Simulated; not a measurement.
**GeNH₂ (quartet): correlated methods under varied settings at a displaced geometry (v2)**

Aim: run GeNH₂ (quartet) at one geometry under a spread of methods and options, and see what each costs and gives.

Computed with an electronic-structure code, Gaussian basis. Level: the settings change from run to run.

23 further runs of the same task are left out: 2 for a known fault of the program, 9 that didn't finish, 12 set aside as unsound or not needed.

### 1 What is computed

The geometry is a PBE0/def2-TZVP stationary point (not a proven minimum) with its atoms shifted at random (size 0.100 Å). No spin-orbit coupling is included. The filled d shell of Ge may be among the frozen orbitals whatever the setting's name suggests; the logs give the count.

4 atoms, charge 0, spin multiplicity 4.

Atoms are counted from 1 here; the program's logs count them from 0.

Bond lengths: Ge1–N2 1.932 Å, Ge1–H3 1.567 Å, N2–H4 1.081 Å. Angles: N2–Ge1–H3 111.3°, Ge1–N2–H4 105.1°.

### 2 HF/STO-3G

The input, in.yaml:

```yaml
crystal:
  periodic: [false, false, false]
  atoms:
    - {symbol: Ge, position_ang: [0.029604, 0.044463, 0.319850]}
    - {symbol: N, position_ang: [-0.211968, -0.163340, -1.586014]}
    - {symbol: H, position_ang: [0.223287, -1.342290, 1.023310]}
    - {symbol: H, position_ang: [0.588787, 0.407746, -2.034362]}
basis:
  gaussian: {orbitals: STO-3G}
magnetization: {spin_polarized: true, initial_magnetization: 3}
hamiltonian: {xc: hf}
output: {forces: true, orbitals: {seedname: orbitals}}
```

Started as:

```bash
> dft run in.yaml --threads 1 --pin off --events-out ev --progress --plain --max-ram 2393MiB
```

The program printed:

```text
Functional definition: HF
  name "HF"
  cite "Fock, Z. Phys. 61, 126 (1930) doi:10.1007/BF01340294"
  parent pbe
  exchange = exact_x
  correlation = 0
268 factors; integrals over basis functions are off by at most 2.8e-5 eV
mean field evaluation 1: about -57320.6665 eV, gradient 5.9e0 eV
mean field evaluation 2: about -57320.6987 eV, gradient 5.9e0 eV
mean field evaluation 4: about -57321.3442 eV, gradient 9.4e-1 eV
mean field evaluation 8: about -57321.3950 eV, gradient 1.3e-2 eV
mean field -57321.39470649 eV, -2106.5224016268 hartree, gradient 3.9e-5 eV, S^2 3.769430; 0 other end points of the search recorded, 0 dependent functions left out
the calculation of the forces begins
reference -57321.39470649 eV, -2106.5224016268 hartree; 22, 19 occupied and 3, 6 virtual orbitals, 268 factors
Total energy: -57321.39470649 eV, -2106.5224016268 hartree
Atom 0 at     0.029604     0.044463     0.319850 Å, force     0.220726    -2.281789     0.686814 eV/Å
Atom 1 at    -0.211968    -0.163340    -1.586014 Å, force     0.855220     0.630902     0.061973 eV/Å
Atom 2 at     0.223287    -1.342290     1.023310 Å, force    -0.304208     2.207828    -1.112406 eV/Å
Atom 3 at     0.588787     0.407746    -2.034362 Å, force    -0.771737    -0.556942     0.363618 eV/Å
Dipole moment:     0.186922     0.285955     0.195954 e Å
```

Wall time 0.73 s (1 thread of Intel Xeon at 2.50GHz, shared host).

From the report: ⟨S²⟩ of the determinant 3.769 (pure quartet: 3.75).

### 3 CCSDT on ROHF/6-31G

in.yaml: that of step 2 with these lines changed.

```diff
@@ -8,5 +8,4 @@
 basis:
-  gaussian: {orbitals: STO-3G}
-magnetization: {spin_polarized: true, initial_magnetization: 3}
-hamiltonian: {xc: hf}
-output: {forces: true, orbitals: {seedname: orbitals}}
+  gaussian: {orbitals: 6-31G}
+magnetization: {spin_polarized: false, initial_magnetization: 3}
+correlation: {method: ccsdt, electrons: outside_noble_gas}
```

The command is unchanged.

The program printed (excerpt; [...] marks lines left out):

```text
Functional definition: HF
  name "HF"
  cite "Fock, Z. Phys. 61, 126 (1930) doi:10.1007/BF01340294"
  parent pbe
[...]
772 factors; integrals over basis functions are off by at most 6.3e-8 eV
[...]
mean field -57973.56594078 eV, -2130.4892524294 hartree, gradient 2.5e-6 eV, S^2 3.750000; 4 other end points of the search recorded, 0 dependent functions left out
determinant -57973.56594078 eV, -2130.4892524294 hartree, with singles and doubles -57977.54583283 eV, -2130.6355107644 hartree
determinant -57972.05593297 eV, -2130.4337606660 hartree, with singles and doubles -57976.05294432 eV, -2130.5806481236 hartree
15 core orbitals not correlated: weight in the atoms' cores, before any rotation towards them, 0.996 or more for the frozen orbitals, at most 0.003 for the correlated occupied ones
reference -57973.56594078 eV, -2130.4892524294 hartree; 7, 4 occupied and 20, 23 virtual orbitals, 772 factors
second order -3.29690110 eV of doubles, -0.05657557 eV of singles
cycle   1  -3.69911085 eV  change   -3.4e-1 eV  update   7.5e-2
[...]
cycle  21  -4.09467373 eV  change   -6.2e-7 eV  update   1.2e-6
Total energy: -57977.66061451 eV, -2130.6397289134 hartree
```

Wall time 19 s (1 thread of Intel Xeon at 2.50GHz, shared host).

From the report: correlation -4.0947 eV; T1 0.031; largest double amplitude 0.04.

### 4 BCCD(T) on UHF/cc-pVDZ

in.yaml: that of step 3 with these lines changed.

```diff
@@ -8,4 +8,5 @@
 basis:
-  gaussian: {orbitals: 6-31G}
-magnetization: {spin_polarized: false, initial_magnetization: 3}
-correlation: {method: ccsdt, electrons: outside_noble_gas}
+  gaussian: {orbitals: cc-pVDZ}
+magnetization: {spin_polarized: true, initial_magnetization: 3}
+correlation: {method: bccd_t, electrons: outside_noble_gas}
+output: {forces: true}
```

The command is unchanged.

The program printed (excerpt; [...] marks lines left out):

```text
Functional definition: HF
  name "HF"
  cite "Fock, Z. Phys. 61, 126 (1930) doi:10.1007/BF01340294"
  parent pbe
[...]
553 factors; integrals over basis functions are off by at most 1.2e-3 eV
[...]
mean field -57982.97027133 eV, -2130.8348552026 hartree, gradient 3.4e-6 eV, S^2 3.782094; 3 other end points of the search recorded, 0 dependent functions left out
determinant -57982.97027133 eV, -2130.8348552026 hartree, with singles and doubles -57989.17878501 eV, -2131.0630138722 hartree
determinant -57981.24382151 eV, -2130.7714093419 hartree, with singles and doubles -57987.52091101 eV, -2131.0020881261 hartree
15 core orbitals not correlated: weight in the atoms' cores, before any rotation towards them, 0.998 or more for the frozen orbitals, at most 0.002 for the correlated occupied ones
reference -57982.97027133 eV, -2130.8348552026 hartree; 7, 4 occupied and 29, 32 virtual orbitals, 553 factors
second order -5.34218129 eV of doubles, -0.00000000 eV of singles
cycle   1  -6.19570130 eV  change    1.3e-2 eV  update   7.3e-3
[...]
cycle  15  -6.19646418 eV  change    3.7e-8 eV  update   7.7e-7
perturbative correction -0.18440206 eV, -0.0067766508 hartree
[...]
Total energy: -57989.35113757 eV, -2131.0693477118 hartree
Atom 0 at     0.029604     0.044463     0.319850 Å, force     0.041623    -0.004843     0.757265 eV/Å
Atom 1 at    -0.211968    -0.163340    -1.586014 Å, force     0.961605     0.673974    -1.154378 eV/Å
Atom 2 at     0.223287    -1.342290     1.023310 Å, force    -0.006504     0.043553    -0.022739 eV/Å
Atom 3 at     0.588787     0.407746    -2.034362 Å, force    -0.996724    -0.712683     0.419852 eV/Å
Dipole moment:     0.186492     0.197548    -0.031067 e Å
```

Run time: 18 s. Hardware: 1 thread of Intel Xeon at 2.50GHz, shared host.

From the report: ⟨S²⟩ of the determinant 3.782 (pure quartet: 3.75); correlation -6.3809 eV; largest double amplitude 0.03.

### 5 CCSD(T)/6-31G

The input, in.yaml:

```yaml
crystal:
  periodic: [false, false, false]
  atoms:
    - {symbol: Ge, position_ang: [0.029604, 0.044463, 0.319850]}
    - {symbol: N, position_ang: [-0.211968, -0.163340, -1.586014]}
    - {symbol: H, position_ang: [0.223287, -1.342290, 1.023310]}
    - {symbol: H, position_ang: [0.588787, 0.407746, -2.034362]}
basis:
  gaussian: {orbitals: 6-31G, point_charges: [{charge: 0.50, position_ang: [4.795, 0.004, 0.538]}]}
magnetization: {spin_polarized: false, initial_magnetization: 3}
hamiltonian: {xc: {name: PBE0}}
correlation: {method: ccsd_t, electrons: all}
accuracy: high
scf: {lower_state_search: light}
```

Launched as before.

The program printed (excerpt; [...] marks lines left out):

```text
Functional definition: PBE0
  name "PBE0"
  cite "Adamo & Barone, J. Chem. Phys. 110, 6158 (1999) doi:10.1063/1.478522"
  cite "Perdew, Burke & Ernzerhof, Phys. Rev. Lett. 77, 3865 (1996) doi:10.1103/PhysRevLett.77.3865"
  parent pbe
[...]
787 factors; integrals over basis functions are off by at most 3.6e-9 eV
[...]
mean field -58017.24716282 eV, -2132.0945077311 hartree, gradient 2.6e-8 eV, S^2 3.750000; 0 other end points of the search recorded, 0 dependent functions left out
[...]
reference -57973.18158682 eV, -2130.4751276819 hartree; 22, 19 occupied and 20, 23 virtual orbitals, 787 factors
second order -9.40459611 eV of doubles, -0.35856092 eV of singles
cycle   1  -9.09034459 eV  change    6.7e-1 eV  update   7.5e-2
[...]
cycle  28  -9.50657679 eV  change  -5.4e-10 eV  update   5.0e-9
perturbative correction -0.18086399 eV, -0.0066466292 hartree
Total energy: -57982.86902761 eV, -2130.8311345645 hartree
```

Run time: 31 s. Hardware: 1 thread of Intel Xeon at 2.50GHz, shared host.

From the report: correlation -9.6874 eV; T1 0.012; largest double amplitude 0.04. The orbitals are Kohn-Sham ones, so correlation energy and T1 don't compare with those on Hartree-Fock orbitals.

### 6 All runs side by side

Where basis and cores are those of an earlier UCCSDT(Q)/cc-pVDZ run (-57989.3957 eV), and the state is the same kind, the miss against it is given.

```
                                                  level         correlated  functions  energy (eV)  from UCCSDT(Q) (meV)    time
                                              HF/STO-3G                            25  -57321.3947                        0.73 s
                                    CCSDT on ROHF/6-31G  outside noble gas         42  -57977.6606                          19 s
                                 BCCD(T) on UHF/cc-pVDZ  outside noble gas         51  -57989.3511                  44.6    18 s
CCSD(T)/6-31G (beside a point charge, on PBE0 orbitals)                all         42  -57982.8690                          31 s
```

### 7 Outcome

| quantity | value |
| --- | --- |
| runs | 4 |
| quickest | HF/STO-3G, 0.73 s |
| slowest | CCSD(T)/6-31G (beside a point charge, on PBE0 orbitals), 31 s |

**Reading.** Total energies in different bases, with other cores or another treatment of relativity can't be set against each other. CCSD(T)/6-31G (beside a point charge, on PBE0 orbitals) took 43 times as long as HF/STO-3G; the jobs differ in more than the method.
